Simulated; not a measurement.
**Ru: response to strain**

Aim: deform Ru (equal xy, yz and zx engineering shear strains of +3 %) and compute stress, forces and field gradients with LAPW, PAW and all-electron datasets made for the crystal.

Method: DFT PBE, scalar-relativistic.

### 1 The structure to begin with

Symmetry: P6_3/mmc, No. 194, hexagonal system. Conventional cell: a = 2.706 Å, b = 2.706 Å, c = 4.282 Å, α = 90.00°, β = 90.00°, γ = 120.00°. Ru (site symmetry -6m2) is surrounded by 12 Ru at 2.65 to 2.71 Å.

As a file:

```cif
data_structure
_symmetry_space_group_name_H-M 'P 1'
_symmetry_Int_Tables_number 1
_cell_length_a 2.7058
_cell_length_b 2.7058
_cell_length_c 4.2819
_cell_angle_alpha 90.000
_cell_angle_beta 90.000
_cell_angle_gamma 120.000
_cell_volume 27.15
loop_
_atom_site_label
_atom_site_type_symbol
_atom_site_fract_x
_atom_site_fract_y
_atom_site_fract_z
_atom_site_occupancy
Ru1 Ru 0.33333 0.66667 0.25000 1
Ru2 Ru 0.66667 0.33333 0.75000 1
```

Atoms are numbered in the order of the input: Ru1, Ru2.

### 2 The deformed structure

Space group P6_3/mmc before, P-1 after.

### 3 LAPW, all electrons

Contents of input.yaml:

```yaml
crystal:
  lattice:
    - [2.7057993342, 0.04058699, 0.04058699]
    - [-1.3177503027, 2.322997466, 0.0148558694]
    - [0.0642285, 0.0642285, 4.2819]
  atoms:
    - { symbol: Ru, position: [0.3333333333, 0.6666666667, 0.25] }
    - { symbol: Ru, position: [0.6666666667, 0.3333333333, 0.75] }
kpoints:
  mp_grid: { grid: [14, 14, 8] }
  band_path:
    path:
      - [0.0, 0.0, 0.0]
      - [0.0, -0.5, 0.0]
      - [0.0, 0.0, 0.5]
      - [0.0, 0.0, 0.0]
      - [-0.5, 0.0, 0.0]
      - [-0.5, 0.5, -0.5]
      - [0.0, 0.0, 0.0]
      - [-0.5, 0.0, -0.5]
      - [-0.5, 0.5, 0.0]
    npoints: 5
scf:
  occupations: { method: fermi_dirac, width: 0.03 }
hamiltonian:
  xc: pbe
  pseudopotentials: { kind: all_electron, lapw: { basis_error: 0.0005 } }
output:
  forces: true
  stress: true
  eigenvalues: true
```

Command:

```sh
dft run input.yaml --threads 1 --pin off --max-ram 3072MiB --backend cpu --events-out ev --progress --plain --runs-dir out
```

Output, shortened:

```text
LAPW: plane waves up to 9.038 Å⁻¹, error target 5.0e-4 eV per atom; small_component_spin mean_spin; Ru in spheres of 1.305 Å, 32 of its electrons in bands, Dirac shells []
[...]
Pseudopotentials: kind: all_electron
Pseudopotential: Ru, LAPW, valence charge 32, Koelling and Harmon's equation, gaussian nucleus
Functional definition: PBE
[...]
Crystal: 2 atoms, lattice volume = 27.131 Å³
Basis set: ecut = 311.2032487514646 eV, 325 PW (Γ), exchange–correlation at level 2
Bands: 39, of which v1, the nominal top of the filled ones, is band 32 counted from 1 (31 counted from 0)
Symmetry: 2 space group operations
Space group: P-1 (ITA 2), of the structure as read, at distance tolerance 3.0e-5 Å
k-points: 788 of 1568
[...]
SCF iter   1: F=—  HF=-246591.514328 eV  |F-HF|=—  |Δ(HF+E_count)|=         —  Δρ=5.33e-2  dr2=3.95e-1  ethr=6.15e-4  ⟨swp⟩=2.5  Hψ=188074  notcnv=0
[...]
SCF iter   8: F=-246590.317164 eV  HF=-246590.317164 eV  |F-HF|=4.62e-8  |Δ(HF+E_count)|=   2.33e-7  Δρ=1.35e-5  dr2=5.14e-8  ethr=8.44e-10  ⟨swp⟩=2.0  Hψ=89233  notcnv=0
[...]
NSCF: frozen V_eff on 41 k-points
SCF converged after 8 iterations
Free energy (F): -246590.317164 eV
[...]
E sigma→0 (E₀):  -246590.313971 eV
Entropy (-TS):   -0.006385 eV (-3.193 meV/atom)
Fermi energy:    25.782148 eV
[...]
--- Forces (eV/Å), atoms counted from 1 ---
  atom   1  Ru    -0.07236794    -0.00456900     0.03771568
  atom   2  Ru     0.07236794     0.00456900    -0.03771568
[...]
--- Stress (GPa, compression-positive) ---
        5.791612      -5.887130      -5.637805
       -5.887130       5.797271      -5.675123
       -5.637805      -5.675123       4.380940
  P = ⅓ Tr σ = 5.3233 GPa (53.233 kbar)
--- Band table (eV; the first three rows and the last of 788) ---
[...]
```

It took 3.2 min on 1 thread of Intel Xeon Platinum 8488C (Sapphire Rapids), shared host; peak memory 2.2 GiB.

Read from it: pressure 5.32 GPa; no gap; largest force 0.082 eV/Å.

### 4 PAW with frozen cores

Contents of input.yaml:

```yaml
crystal:
  lattice:
    - [2.7057993342, 0.04058699, 0.04058699]
    - [-1.3177503027, 2.322997466, 0.0148558694]
    - [0.0642285, 0.0642285, 4.2819]
  atoms:
    - { symbol: Ru, position: [0.3333333333, 0.6666666667, 0.25] }
    - { symbol: Ru, position: [0.6666666667, 0.3333333333, 0.75] }
kpoints:
  mp_grid: { grid: [14, 14, 8] }
scf:
  occupations: { method: fermi_dirac, width: 0.03 }
hamiltonian:
  xc: pbe
  pseudopotentials: { kind: paw }
output:
  forces: true
  stress: true
  eigenvalues: true
  efg: { contact_densities: true }
```

Command:

```sh
dft run input.yaml --threads 1 --pin off --max-ram 3072MiB --backend cpu --events-out ev --progress --plain --runs-dir out
```

Output, shortened:

```text
Ru: output.efg is read without spin–orbit coupling, which moves field gradients at and beside such atoms by some per cent and up to a factor of two; PAW files take it under magnetization.noncollinear and magnetization.spin_orbit
[...]
Pseudopotentials: kind: paw
Pseudopotential: Ru, paw, valence charge 16, recommended cutoff 420 eV (normal)
[... 1 set-up line as earlier in the session ...]
[...]
Crystal: 2 atoms, lattice volume = 27.131 Å³
Basis set: ecut = 420 eV, 543 PW (Γ), exchange–correlation on 40×36×60 points (8 copies of the dense FFT grid, shifted against one another)
Bands: 20, of which v1, the nominal top of the filled ones, is band 16 counted from 1 (15 counted from 0)
[... 2 set-up lines as earlier in the session ...]
k-points: 788 of 1568
[...]
  atom   2  Ru     0.07220682     0.00452342    -0.03784816
[...]
--- Stress (GPa, compression-positive) ---
        5.852092      -5.891129      -5.639131
       -5.891129       5.856343      -5.677312
       -5.639131      -5.677312       4.468705
  P = ⅓ Tr σ = 5.3924 GPa (53.924 kbar)
--- PAW observables at the nuclei: V_zz in 10²¹ V/m², potentials from the cell's mean, atoms counted from 1 ---
  atom   1  Ru V_zz =    -1.354625   η = 0.7437   by run symmetry: allowed
            electrostatic potential = -6805.519508 V   contact ρ = 719498.639333 e/Å³
  atom   2  Ru V_zz =    -1.354625   η = 0.7437   by run symmetry: allowed
            electrostatic potential = -6805.519508 V   contact ρ = 719498.639333 e/Å³
--- Band table (eV; the first three rows and the last of 788) ---
  k-point 0: bands = ["-49.5917", "-49.3834", "-20.0903", "-19.1557", "-19.1253", "-19.0008", "-18.9538", "-18.9157", "15.5593", "17.3422", "20.6758", "21.0616", "21.2268", "21.3711", "21.8679", "22.1598", "22.2275", "24.6433", "24.7911", "24.8470"]
[...]
```

It took 14 s on 1 thread of Intel Xeon Platinum 8488C (Sapphire Rapids), shared host; peak memory 0.65 GiB.

Read from it: pressure 5.39 GPa; no gap; largest force 0.082 eV/Å; Vzz Ru1 -1.35 (η = 0.74) (10²¹ V/m²).

### 5 Datasets made for this crystal

Edit input.yaml of step 4 so:

```diff
@@ -14,3 +14,3 @@
   xc: pbe
-  pseudopotentials: { kind: paw }
+  pseudopotentials: { kind: all_electron, datasets: crystal }
 output:
```

Command:

```sh
dft run input.yaml --threads 1 --pin off --max-ram 3072MiB --backend cpu --events-out ev --progress --plain --runs-dir out
```

Output, shortened:

```text
[...]
band count auto-derived: 13 (N_el = 16.0; filled up to band 8; 12 by the electrons, moments and atoms)
Ru: output.efg is read without spin–orbit coupling, which moves field gradients at and beside such atoms by some per cent and up to a factor of two; PAW files take it under magnetization.noncollinear and magnetization.spin_orbit
[...]
[... 1 set-up line as earlier in the session ...]
Pseudopotential: Ru, paw, valence charge 16, recommended cutoff 340 eV (normal), Koelling and Harmon's equation, gaussian nucleus
[... 1 set-up line as earlier in the session ...]
[...]
Crystal: 2 atoms, lattice volume = 27.131 Å³
Basis set: ecut = 340 eV, 385 PW (Γ), exchange–correlation on 36×36×54 points (8 copies of the dense FFT grid, shifted against one another)
Bands: 13, of which v1, the nominal top of the filled ones, is band 8 counted from 1 (7 counted from 0)
[... 1 set-up line as earlier in the session ...]
[...]
  atom   1  Ru    -0.07233095    -0.00457041     0.03733883
  atom   2  Ru     0.07233095     0.00457041    -0.03733883
[...]
--- Stress (GPa, compression-positive) ---
        5.791719      -5.886977      -5.637968
       -5.886977       5.796575      -5.675464
       -5.637968      -5.675464       4.379722
  P = ⅓ Tr σ = 5.3227 GPa (53.227 kbar)
  It holds what live shells' own plane waves past their cutoff add
--- PAW observables at the nuclei: V_zz in 10²¹ V/m², potentials from the cell's mean, atoms counted from 1 ---
  atom   1  Ru V_zz =    -1.475594   η = 0.7387   by run symmetry: allowed
            electrostatic potential = -6805.690832 V   contact ρ = 719533.855396 e/Å³
  atom   2  Ru V_zz =    -1.475594   η = 0.7387   by run symmetry: allowed
            electrostatic potential = -6805.690832 V   contact ρ = 719533.855396 e/Å³
--- Band table (eV; the first three rows and the last of 788) ---
  k-point 0: bands = ["17.8008", "19.5853", "22.9201", "23.3063", "23.4712", "23.6153", "24.1122", "24.4041", "24.4720", "26.8869", "27.0349"]
[...]
```

It took 51 s on 1 thread of Intel Xeon Platinum 8488C (Sapphire Rapids), shared host; peak memory 1.3 GiB.

In short: pressure 5.32 GPa; no gap; largest force 0.082 eV/Å; Vzz Ru1 -1.48 (η = 0.74) (10²¹ V/m²).

### 6 Stress and forces compared

Stress (GPa, compression positive):

```csv
method,xx,yy,zz,yz,xz,xy
LAPW,5.79,5.80,4.38,-5.68,-5.64,-5.89
PAW,5.85,5.86,4.47,-5.68,-5.64,-5.89
crystal datasets,5.79,5.80,4.38,-5.68,-5.64,-5.89
```

Forces (eV/Å):

```csv
atom,LAPW x,LAPW y,LAPW z,PAW x,PAW y,PAW z,crystal datasets x,crystal datasets y,crystal datasets z
Ru1,-0.072,-0.005,0.038,-0.072,-0.005,0.038,-0.072,-0.005,0.037
Ru2,0.072,0.005,-0.038,0.072,0.005,-0.038,0.072,0.005,-0.037
```

```
          method  pressure (GPa)  largest force (eV/Å)  Vzz Ru1 (10²¹ V/m²)  SCF cycles, all passes
            LAPW            5.32                 0.082                    –                       8
             PAW            5.39                 0.082                -1.35                       7
crystal datasets            5.32                 0.082                -1.48                       8
```

### 7 Outcome

| quantity | value |
| --- | --- |
| pressure | LAPW 5.32, PAW 5.39, crystal datasets 5.32 GPa |
| largest shear or deviatoric stress (LAPW) | 5.89 GPa |

What this shows: The largest part of the stress beyond the pressure is 5.89 GPa in size, in the xy component; the atoms are carried along and not relaxed. No run of the undeformed cell stands beside it, so the pressure holds what the given cell had before the change. PAW: stress within 0.09 GPa of LAPW, forces within 1 meV/Å. Crystal datasets: stress within 0.01 GPa of LAPW, forces within 1 meV/Å.
